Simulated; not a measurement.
**LiAsH2 (triplet): PBE, BLYP, r2SCAN, B97M-V, PBE0, B3LYP over vertical spin and charge gaps, def2-QZVPP**

How well do these functionals follow the top wave-function level for LiAsH2 (triplet) over vertical spin and charge gaps?

Computed with an electronic-structure code, Gaussian basis. Level: def2-QZVPP, all electrons in the functionals.

To be run: PBE, BLYP, r2SCAN, B97M-V, PBE0, B3LYP, at charge 0, triplet; charge 0, singlet; charge 0, quintet; charge 1, doublet; charge 1, quartet.

10 further runs of the same task are left out: 10 set aside as unsound or not needed.

## (1) What is computed

The geometry is a PBE0/def2-TZVP stationary point (not a proven minimum). No spin-orbit coupling is included. The filled d shell of As may be among the frozen orbitals whatever the setting's name suggests; the logs give the count.

4 atoms, charge 0, spin multiplicity 3.

Atoms are counted from 1 here; the program's logs count them from 0.

Bond lengths: As1–H3 1.534 Å, As1–H4 1.523 Å. Angles: H3–As1–H4 91.7°.

No dispersion term is added; B97M-V holds VV10 nonlocal correlation. B3LYP takes the VWN-RPA correlation.

The geometry shown and the zero of energy belong to the point charge 0, triplet. The yardstick, RCCSD(T), and other wave-function levels (R restricted, U unrestricted, valence and pair active spaces) come from earlier runs.

## (2) PBE, charge 0, triplet

Input file in.yaml:

```yaml
crystal:
  periodic: [false, false, false]
  atoms:
    - {symbol: As, position_ang: [0.000000, 0.016240, 0.258174]}
    - {symbol: Li, position_ang: [0.000000, -0.004460, -3.116419]}
    - {symbol: H, position_ang: [0.000000, 0.310505, 1.764069]}
    - {symbol: H, position_ang: [0.000000, -1.486919, 0.506150]}
basis:
  gaussian: {orbitals: "def2-QZVPP.json"}
magnetization: {spin_polarized: true, initial_magnetization: 2}
hamiltonian: {xc: {name: PBE}}
output: {orbitals: {seedname: orbitals}}
```

Command:

```console
> dft run in.yaml --threads 1 --pin off --events-out ev --progress --plain --max-ram 2393MiB
```

The program printed (excerpt; [...] marks lines left out):

```text
Functional definition: PBE
  name "PBE"
  cite "Perdew, Burke & Ernzerhof, Phys. Rev. Lett. 77, 3865 (1996) doi:10.1103/PhysRevLett.77.3865"
  parent pbe
[...]
786 factors; their error is unknown
[...]
mean field -61068.07011041 eV, -2244.2101831328 hartree, gradient 4.3e-5 eV, S^2 2.003217; 0 other end points of the search recorded, 0 dependent functions left out
reference -61068.07016818 eV, -2244.2101852561 hartree; 20, 18 occupied and 164, 166 virtual orbitals, 786 factors
Total energy: -61068.07016818 eV, -2244.2101852561 hartree
```

Wall time 6.5 s (1 thread of Arm Neoverse V2, shared host).

From the report: ⟨S²⟩ of the determinant 2.003 (pure triplet: 2.00).

## (3) PBE, charge 0, singlet

in.yaml: that of step 2 with these lines changed.

```diff
@@ -9,3 +9,3 @@
   gaussian: {orbitals: "def2-QZVPP.json"}
-magnetization: {spin_polarized: true, initial_magnetization: 2}
+magnetization: {spin_polarized: true, initial_magnetization: 0}
 hamiltonian: {xc: {name: PBE}}
```

Launched as before.

The program printed (excerpt; [...] marks lines left out):

```text
Functional definition: PBE
  name "PBE"
  cite "Perdew, Burke & Ernzerhof, Phys. Rev. Lett. 77, 3865 (1996) doi:10.1103/PhysRevLett.77.3865"
  parent pbe
[...]
786 factors; their error is unknown
[...]
mean field -61068.46963657 eV, -2244.2248654484 hartree, gradient 1.4e-5 eV, S^2 0.471566; 12 other end points of the search recorded, 0 dependent functions left out
reference -61068.46969009 eV, -2244.2248674152 hartree; 19, 19 occupied and 165, 165 virtual orbitals, 786 factors
Total energy: -61068.46969009 eV, -2244.2248674152 hartree
```

Wall time 38 s (1 thread of Arm Neoverse V2, shared host); peak memory 0.38 GiB.

From the report: ⟨S²⟩ of the determinant 0.472 (pure singlet: 0.00).

From charge 0, triplet: -38.5 kJ/mol.

## (4) PBE, charge 0, quintet

in.yaml: that of step 3 with these lines changed.

```diff
@@ -9,3 +9,3 @@
   gaussian: {orbitals: "def2-QZVPP.json"}
-magnetization: {spin_polarized: true, initial_magnetization: 0}
+magnetization: {spin_polarized: true, initial_magnetization: 4}
 hamiltonian: {xc: {name: PBE}}
```

Same command.

The program printed (excerpt; [...] marks lines left out):

```text
Functional definition: PBE
  name "PBE"
  cite "Perdew, Burke & Ernzerhof, Phys. Rev. Lett. 77, 3865 (1996) doi:10.1103/PhysRevLett.77.3865"
  parent pbe
[...]
786 factors; their error is unknown
[...]
mean field -61062.25650629 eV, -2243.9965371223 hartree, gradient 1.5e-5 eV, S^2 6.002738; 8 other end points of the search recorded, 0 dependent functions left out
reference -61062.25656235 eV, -2243.9965391823 hartree; 21, 17 occupied and 163, 167 virtual orbitals, 786 factors
Total energy: -61062.25656235 eV, -2243.9965391823 hartree
```

Wall time 34 s (1 thread of Arm Neoverse V2, shared host); peak memory 0.41 GiB.

From the report: ⟨S²⟩ of the determinant 6.003 (pure quintet: 6.00).

From charge 0, triplet: +560.9 kJ/mol.

## (5) PBE, charge 1, doublet

in.yaml: that of step 4 with these lines changed.

```diff
@@ -9,3 +9,4 @@
   gaussian: {orbitals: "def2-QZVPP.json"}
-magnetization: {spin_polarized: true, initial_magnetization: 4}
+total_charge: 1
+magnetization: {spin_polarized: true, initial_magnetization: 1}
 hamiltonian: {xc: {name: PBE}}
```

The command is unchanged.

The program printed (excerpt; [...] marks lines left out):

```text
Functional definition: PBE
  name "PBE"
  cite "Perdew, Burke & Ernzerhof, Phys. Rev. Lett. 77, 3865 (1996) doi:10.1103/PhysRevLett.77.3865"
  parent pbe
[...]
786 factors; their error is unknown
[...]
mean field -61062.82586098 eV, -2244.0174605209 hartree, gradient 3.2e-5 eV, S^2 0.753935; 0 other end points of the search recorded, 0 dependent functions left out
reference -61062.82590434 eV, -2244.0174621144 hartree; 19, 18 occupied and 165, 166 virtual orbitals, 786 factors
Total energy: -61062.82590434 eV, -2244.0174621144 hartree
```

Run time: 4.5 s. Hardware: 1 thread of Arm Neoverse V2, shared host.

From the report: ⟨S²⟩ of the determinant 0.754 (pure doublet: 0.75).

From charge 0, triplet: +506.0 kJ/mol.

## (6) PBE, charge 1, quartet

in.yaml: that of step 5 with these lines changed.

```diff
@@ -10,3 +10,3 @@
 total_charge: 1
-magnetization: {spin_polarized: true, initial_magnetization: 1}
+magnetization: {spin_polarized: true, initial_magnetization: 3}
 hamiltonian: {xc: {name: PBE}}
```

Launched as before.

The program printed (excerpt; [...] marks lines left out):

```text
Functional definition: PBE
  name "PBE"
  cite "Perdew, Burke & Ernzerhof, Phys. Rev. Lett. 77, 3865 (1996) doi:10.1103/PhysRevLett.77.3865"
  parent pbe
[...]
786 factors; their error is unknown
[...]
mean field -61057.94663771 eV, -2243.8381523731 hartree, gradient 5.0e-5 eV, S^2 3.753212; 2 other end points of the search recorded, 0 dependent functions left out
reference -61057.94670456 eV, -2243.8381548300 hartree; 20, 17 occupied and 164, 167 virtual orbitals, 786 factors
Total energy: -61057.94670456 eV, -2243.8381548300 hartree
```

Wall time 12 s (1 thread of Arm Neoverse V2, shared host).

From the report: ⟨S²⟩ of the determinant 3.753 (pure quartet: 3.75).

From charge 0, triplet: +976.8 kJ/mol.

## (7) BLYP, charge 0, triplet

in.yaml: that of step 6 with these lines changed.

```diff
@@ -9,5 +9,3 @@
   gaussian: {orbitals: "def2-QZVPP.json"}
-total_charge: 1
-magnetization: {spin_polarized: true, initial_magnetization: 3}
-hamiltonian: {xc: {name: PBE}}
-output: {orbitals: {seedname: orbitals}}
+magnetization: {spin_polarized: true, initial_magnetization: 2}
+hamiltonian: {xc: {name: BLYP}}
```

Launched as before.

The program printed (excerpt; [...] marks lines left out):

```text
Functional definition: BLYP
  name "BLYP"
  cite "Becke, Phys. Rev. A 38, 3098 (1988) doi:10.1103/PhysRevA.38.3098"
  cite "Lee, Yang & Parr, Phys. Rev. B 37, 785 (1988) doi:10.1103/PhysRevB.37.785"
[...]
786 factors; their error is unknown
[...]
mean field -61079.16506087 eV, -2244.6179150420 hartree, gradient 4.9e-5 eV, S^2 2.002202; 0 other end points of the search recorded, 0 dependent functions left out
reference -61079.16539592 eV, -2244.6179273550 hartree; 20, 18 occupied and 164, 166 virtual orbitals, 786 factors
Total energy: -61079.16539592 eV, -2244.6179273550 hartree
```

It took 6.5 s on 1 thread of Arm Neoverse V2, shared host.

From the report: ⟨S²⟩ of the determinant 2.002 (pure triplet: 2.00).

## (8) BLYP, charge 0, singlet

in.yaml: that of step 7 with these lines changed.

```diff
@@ -9,3 +9,3 @@
   gaussian: {orbitals: "def2-QZVPP.json"}
-magnetization: {spin_polarized: true, initial_magnetization: 2}
+magnetization: {spin_polarized: true, initial_magnetization: 0}
 hamiltonian: {xc: {name: BLYP}}
```

The command is unchanged.

The program printed (excerpt; [...] marks lines left out):

```text
Functional definition: BLYP
  name "BLYP"
  cite "Becke, Phys. Rev. A 38, 3098 (1988) doi:10.1103/PhysRevA.38.3098"
  cite "Lee, Yang & Parr, Phys. Rev. B 37, 785 (1988) doi:10.1103/PhysRevB.37.785"
[...]
786 factors; their error is unknown
[...]
mean field -61079.63347027 eV, -2244.6351287699 hartree, gradient 4.1e-5 eV, S^2 0.476514; 12 other end points of the search recorded, 0 dependent functions left out
reference -61079.63379734 eV, -2244.6351407894 hartree; 19, 19 occupied and 165, 165 virtual orbitals, 786 factors
Total energy: -61079.63379734 eV, -2244.6351407894 hartree
```

Run time: 42 s. Hardware: 1 thread of Arm Neoverse V2, shared host; peak memory 0.41 GiB.

From the report: ⟨S²⟩ of the determinant 0.477 (pure singlet: 0.00).

From charge 0, triplet: -45.2 kJ/mol.

## (9) BLYP, charge 0, quintet

in.yaml: that of step 8 with these lines changed.

```diff
@@ -9,3 +9,3 @@
   gaussian: {orbitals: "def2-QZVPP.json"}
-magnetization: {spin_polarized: true, initial_magnetization: 0}
+magnetization: {spin_polarized: true, initial_magnetization: 4}
 hamiltonian: {xc: {name: BLYP}}
```

Launched as before.

The program printed (excerpt; [...] marks lines left out):

```text
Functional definition: BLYP
  name "BLYP"
  cite "Becke, Phys. Rev. A 38, 3098 (1988) doi:10.1103/PhysRevA.38.3098"
  cite "Lee, Yang & Parr, Phys. Rev. B 37, 785 (1988) doi:10.1103/PhysRevB.37.785"
[...]
786 factors; their error is unknown
[...]
mean field -61073.15949928 eV, -2244.3972147243 hartree, gradient 2.0e-5 eV, S^2 6.002402; 8 other end points of the search recorded, 0 dependent functions left out
reference -61073.15983004 eV, -2244.3972268794 hartree; 21, 17 occupied and 163, 167 virtual orbitals, 786 factors
Total energy: -61073.15983004 eV, -2244.3972268794 hartree
```

Wall time 34 s (1 thread of Arm Neoverse V2, shared host); peak memory 0.41 GiB.

From the report: ⟨S²⟩ of the determinant 6.002 (pure quintet: 6.00).

From charge 0, triplet: +579.4 kJ/mol.

## (10) BLYP, charge 1, doublet

in.yaml: that of step 9 with these lines changed.

```diff
@@ -9,3 +9,4 @@
   gaussian: {orbitals: "def2-QZVPP.json"}
-magnetization: {spin_polarized: true, initial_magnetization: 4}
+total_charge: 1
+magnetization: {spin_polarized: true, initial_magnetization: 1}
 hamiltonian: {xc: {name: BLYP}}
```

The command is unchanged.

The program printed (excerpt; [...] marks lines left out):

```text
Functional definition: BLYP
  name "BLYP"
  cite "Becke, Phys. Rev. A 38, 3098 (1988) doi:10.1103/PhysRevA.38.3098"
  cite "Lee, Yang & Parr, Phys. Rev. B 37, 785 (1988) doi:10.1103/PhysRevB.37.785"
[...]
786 factors; their error is unknown
[...]
mean field -61074.01506007 eV, -2244.4286560032 hartree, gradient 1.4e-5 eV, S^2 0.752723; 0 other end points of the search recorded, 0 dependent functions left out
reference -61074.01536204 eV, -2244.4286671006 hartree; 19, 18 occupied and 165, 166 virtual orbitals, 786 factors
Total energy: -61074.01536204 eV, -2244.4286671006 hartree
```

Run time: 6 s. Hardware: 1 thread of Arm Neoverse V2, shared host.

From the report: ⟨S²⟩ of the determinant 0.753 (pure doublet: 0.75).

From charge 0, triplet: +496.9 kJ/mol.

## (11) BLYP, charge 1, quartet

in.yaml: that of step 10 with these lines changed.

```diff
@@ -10,3 +10,3 @@
 total_charge: 1
-magnetization: {spin_polarized: true, initial_magnetization: 1}
+magnetization: {spin_polarized: true, initial_magnetization: 3}
 hamiltonian: {xc: {name: BLYP}}
```

Launched as before.

The program printed (excerpt; [...] marks lines left out):

```text
Functional definition: BLYP
  name "BLYP"
  cite "Becke, Phys. Rev. A 38, 3098 (1988) doi:10.1103/PhysRevA.38.3098"
  cite "Lee, Yang & Parr, Phys. Rev. B 37, 785 (1988) doi:10.1103/PhysRevB.37.785"
[...]
786 factors; their error is unknown
[...]
mean field -61069.01025014 eV, -2244.2447326306 hartree, gradient 2.8e-5 eV, S^2 3.752609; 2 other end points of the search recorded, 0 dependent functions left out
reference -61069.01061009 eV, -2244.2447458587 hartree; 20, 17 occupied and 164, 167 virtual orbitals, 786 factors
Total energy: -61069.01061009 eV, -2244.2447458587 hartree
```

Wall time 14 s (1 thread of Arm Neoverse V2, shared host); peak memory 0.35 GiB.

From the report: ⟨S²⟩ of the determinant 3.753 (pure quartet: 3.75).

From charge 0, triplet: +979.8 kJ/mol.

## (12) r2SCAN, charge 0, triplet

in.yaml: that of step 11 with these lines changed.

```diff
@@ -9,4 +9,3 @@
   gaussian: {orbitals: "def2-QZVPP.json"}
-total_charge: 1
-magnetization: {spin_polarized: true, initial_magnetization: 3}
-hamiltonian: {xc: {name: BLYP}}
+magnetization: {spin_polarized: true, initial_magnetization: 2}
+hamiltonian: {xc: {name: r2SCAN}}
```

The command is unchanged.

The program printed (excerpt; [...] marks lines left out):

```text
Functional definition: r2SCAN
  name "r2SCAN"
  cite "Furness, Kaplan, Ning, Perdew & Sun, J. Phys. Chem. Lett. 11, 8208 (2020) doi:10.1021/acs.jpclett.0c02405"
  cite "Furness, Kaplan, Ning, Perdew & Sun, J. Phys. Chem. Lett. 11, 9248 (2020) doi:10.1021/acs.jpclett.0c03077"
  parent r2scan
[...]
786 factors; their error is unknown
[...]
mean field -61077.50409386 eV, -2244.5568756301 hartree, gradient 7.0e-5 eV, S^2 2.006753; 0 other end points of the search recorded, 0 dependent functions left out
reference -61077.50412771 eV, -2244.5568768741 hartree; 20, 18 occupied and 164, 166 virtual orbitals, 786 factors
Total energy: -61077.50412771 eV, -2244.5568768741 hartree
```

Wall time 13 s (1 thread of Arm Neoverse V2, shared host); peak memory 0.25 GiB.

From the report: ⟨S²⟩ of the determinant 2.007 (pure triplet: 2.00).

## (13) r2SCAN, charge 0, singlet

in.yaml: that of step 12 with these lines changed.

```diff
@@ -9,3 +9,3 @@
   gaussian: {orbitals: "def2-QZVPP.json"}
-magnetization: {spin_polarized: true, initial_magnetization: 2}
+magnetization: {spin_polarized: true, initial_magnetization: 0}
 hamiltonian: {xc: {name: r2SCAN}}
```

Same command.

The program printed (excerpt; [...] marks lines left out):

```text
Functional definition: r2SCAN
  name "r2SCAN"
  cite "Furness, Kaplan, Ning, Perdew & Sun, J. Phys. Chem. Lett. 11, 8208 (2020) doi:10.1021/acs.jpclett.0c02405"
  cite "Furness, Kaplan, Ning, Perdew & Sun, J. Phys. Chem. Lett. 11, 9248 (2020) doi:10.1021/acs.jpclett.0c03077"
  parent r2scan
[...]
786 factors; their error is unknown
[...]
mean field -61077.84214892 eV, -2244.5692989243 hartree, gradient 1.3e-5 eV, S^2 0.446394; 10 other end points of the search recorded, 0 dependent functions left out
reference -61077.84218326 eV, -2244.5693001865 hartree; 19, 19 occupied and 165, 165 virtual orbitals, 786 factors
Total energy: -61077.84218326 eV, -2244.5693001865 hartree
```

Wall time 89 s (1 thread of Arm Neoverse V2, shared host); peak memory 0.46 GiB.

From the report: ⟨S²⟩ of the determinant 0.446 (pure singlet: 0.00).

From charge 0, triplet: -32.6 kJ/mol.

## (14) r2SCAN, charge 0, quintet

in.yaml: that of step 13 with these lines changed.

```diff
@@ -9,3 +9,3 @@
   gaussian: {orbitals: "def2-QZVPP.json"}
-magnetization: {spin_polarized: true, initial_magnetization: 0}
+magnetization: {spin_polarized: true, initial_magnetization: 4}
 hamiltonian: {xc: {name: r2SCAN}}
```

Same command.

The program printed (excerpt; [...] marks lines left out):

```text
Functional definition: r2SCAN
  name "r2SCAN"
  cite "Furness, Kaplan, Ning, Perdew & Sun, J. Phys. Chem. Lett. 11, 8208 (2020) doi:10.1021/acs.jpclett.0c02405"
  cite "Furness, Kaplan, Ning, Perdew & Sun, J. Phys. Chem. Lett. 11, 9248 (2020) doi:10.1021/acs.jpclett.0c03077"
  parent r2scan
[...]
786 factors; their error is unknown
[...]
mean field -61071.70069043 eV, -2244.3436044879 hartree, gradient 2.6e-5 eV, S^2 6.006484; 7 other end points of the search recorded, 0 dependent functions left out
reference -61071.70072340 eV, -2244.3436056993 hartree; 21, 17 occupied and 163, 167 virtual orbitals, 786 factors
Total energy: -61071.70072340 eV, -2244.3436056993 hartree
```

Wall time 63 s (1 thread of Arm Neoverse V2, shared host); peak memory 0.47 GiB.

From the report: ⟨S²⟩ of the determinant 6.006 (pure quintet: 6.00).

From charge 0, triplet: +559.9 kJ/mol.

## (15) r2SCAN, charge 1, doublet

in.yaml: that of step 14 with these lines changed.

```diff
@@ -9,3 +9,4 @@
   gaussian: {orbitals: "def2-QZVPP.json"}
-magnetization: {spin_polarized: true, initial_magnetization: 4}
+total_charge: 1
+magnetization: {spin_polarized: true, initial_magnetization: 1}
 hamiltonian: {xc: {name: r2SCAN}}
```

The command is unchanged.

The program printed (excerpt; [...] marks lines left out):

```text
Functional definition: r2SCAN
  name "r2SCAN"
  cite "Furness, Kaplan, Ning, Perdew & Sun, J. Phys. Chem. Lett. 11, 8208 (2020) doi:10.1021/acs.jpclett.0c02405"
  cite "Furness, Kaplan, Ning, Perdew & Sun, J. Phys. Chem. Lett. 11, 9248 (2020) doi:10.1021/acs.jpclett.0c03077"
  parent r2scan
[...]
786 factors; their error is unknown
[...]
mean field -61072.42564309 eV, -2244.3702460068 hartree, gradient 4.1e-5 eV, S^2 0.757487; 0 other end points of the search recorded, 0 dependent functions left out
reference -61072.42565902 eV, -2244.3702465922 hartree; 19, 18 occupied and 165, 166 virtual orbitals, 786 factors
Total energy: -61072.42565902 eV, -2244.3702465922 hartree
```

Run time: 11 s. Hardware: 1 thread of Arm Neoverse V2, shared host; peak memory 0.25 GiB.

From the report: ⟨S²⟩ of the determinant 0.757 (pure doublet: 0.75).

From charge 0, triplet: +490.0 kJ/mol.

## (16) r2SCAN, charge 1, quartet

in.yaml: that of step 15 with these lines changed.

```diff
@@ -10,3 +10,3 @@
 total_charge: 1
-magnetization: {spin_polarized: true, initial_magnetization: 1}
+magnetization: {spin_polarized: true, initial_magnetization: 3}
 hamiltonian: {xc: {name: r2SCAN}}
```

The command is unchanged.

The program printed (excerpt; [...] marks lines left out):

```text
Functional definition: r2SCAN
  name "r2SCAN"
  cite "Furness, Kaplan, Ning, Perdew & Sun, J. Phys. Chem. Lett. 11, 8208 (2020) doi:10.1021/acs.jpclett.0c02405"
  cite "Furness, Kaplan, Ning, Perdew & Sun, J. Phys. Chem. Lett. 11, 9248 (2020) doi:10.1021/acs.jpclett.0c03077"
  parent r2scan
[...]
786 factors; their error is unknown
[...]
mean field -61067.43267908 eV, -2244.1867579637 hartree, gradient 2.7e-5 eV, S^2 3.757154; 1 other end points of the search recorded, 0 dependent functions left out
reference -61067.43270784 eV, -2244.1867590205 hartree; 20, 17 occupied and 164, 167 virtual orbitals, 786 factors
Total energy: -61067.43270784 eV, -2244.1867590205 hartree
```

Run time: 17 s. Hardware: 1 thread of Arm Neoverse V2, shared host; peak memory 0.25 GiB.

From the report: ⟨S²⟩ of the determinant 3.757 (pure quartet: 3.75).

From charge 0, triplet: +971.7 kJ/mol.

## (17) B97M-V, charge 0, triplet

in.yaml: that of step 16 with these lines changed.

```diff
@@ -9,4 +9,3 @@
   gaussian: {orbitals: "def2-QZVPP.json"}
-total_charge: 1
-magnetization: {spin_polarized: true, initial_magnetization: 3}
-hamiltonian: {xc: {name: r2SCAN}}
+magnetization: {spin_polarized: true, initial_magnetization: 2}
+hamiltonian: {xc: {name: B97M-V}}
```

Launched as before.

The program printed (excerpt; [...] marks lines left out):

```text
Functional definition: B97M-V
  name "B97M-V"
  cite "Mardirossian & Head-Gordon, J. Chem. Phys. 142, 074111 (2015) doi:10.1063/1.4907719"
  cite "Becke, J. Chem. Phys. 107, 8554 (1997) doi:10.1063/1.475007"
  cite "Vydrov & Van Voorhis, J. Chem. Phys. 133, 244103 (2010) doi:10.1063/1.3521275"
  # Of w^i u^j: cxij and so on, Table III.
[...]
  gx(w, u) = cx00 + cx01*u + cx02*u^2 + (cx10 + cx11*u)*w
[...]
  gos(w, u) = cos00 + cos01*u + cos03*u^3 + cos10*w + cos32*w^3*u^2
[...]
      + integral(e_c_pw_mod_opposite_spin*gos(b97_w_opposite, b97_u_opposite)) + vv10(b, c)
786 factors; their error is unknown
[...]
mean field -61067.26060981 eV, -2244.1804345347 hartree, gradient 1.6e-5 eV, S^2 2.004875; 0 other end points of the search recorded, 0 dependent functions left out
reference -61067.26069017 eV, -2244.1804374878 hartree; 20, 18 occupied and 164, 166 virtual orbitals, 786 factors
Total energy: -61067.26069017 eV, -2244.1804374878 hartree
```

It took 27 s on 1 thread of Arm Neoverse V2, shared host; peak memory 0.48 GiB.

From the report: ⟨S²⟩ of the determinant 2.005 (pure triplet: 2.00).

## (18) B97M-V, charge 0, singlet

in.yaml: that of step 17 with these lines changed.

```diff
@@ -9,3 +9,3 @@
   gaussian: {orbitals: "def2-QZVPP.json"}
-magnetization: {spin_polarized: true, initial_magnetization: 2}
+magnetization: {spin_polarized: true, initial_magnetization: 0}
 hamiltonian: {xc: {name: B97M-V}}
```

The command is unchanged.

The program printed (excerpt; [...] marks lines left out):

```text
Functional definition: B97M-V
  name "B97M-V"
  cite "Mardirossian & Head-Gordon, J. Chem. Phys. 142, 074111 (2015) doi:10.1063/1.4907719"
  cite "Becke, J. Chem. Phys. 107, 8554 (1997) doi:10.1063/1.475007"
  cite "Vydrov & Van Voorhis, J. Chem. Phys. 133, 244103 (2010) doi:10.1063/1.3521275"
  # Of w^i u^j: cxij and so on, Table III.
[...]
  gx(w, u) = cx00 + cx01*u + cx02*u^2 + (cx10 + cx11*u)*w
[...]
  gos(w, u) = cos00 + cos01*u + cos03*u^3 + cos10*w + cos32*w^3*u^2
[...]
      + integral(e_c_pw_mod_opposite_spin*gos(b97_w_opposite, b97_u_opposite)) + vv10(b, c)
786 factors; their error is unknown
[...]
mean field -61067.69186946 eV, -2244.1962830345 hartree, gradient 1.3e-5 eV, S^2 0.443856; 8 other end points of the search recorded, 0 dependent functions left out
reference -61067.69194724 eV, -2244.1962858929 hartree; 19, 19 occupied and 165, 165 virtual orbitals, 786 factors
Total energy: -61067.69194724 eV, -2244.1962858929 hartree
```

It took 1.8 min on 1 thread of Arm Neoverse V2, shared host; peak memory 0.52 GiB.

From the report: ⟨S²⟩ of the determinant 0.444 (pure singlet: 0.00).

From charge 0, triplet: -41.6 kJ/mol.

(Part 1 of 2 ends here.)
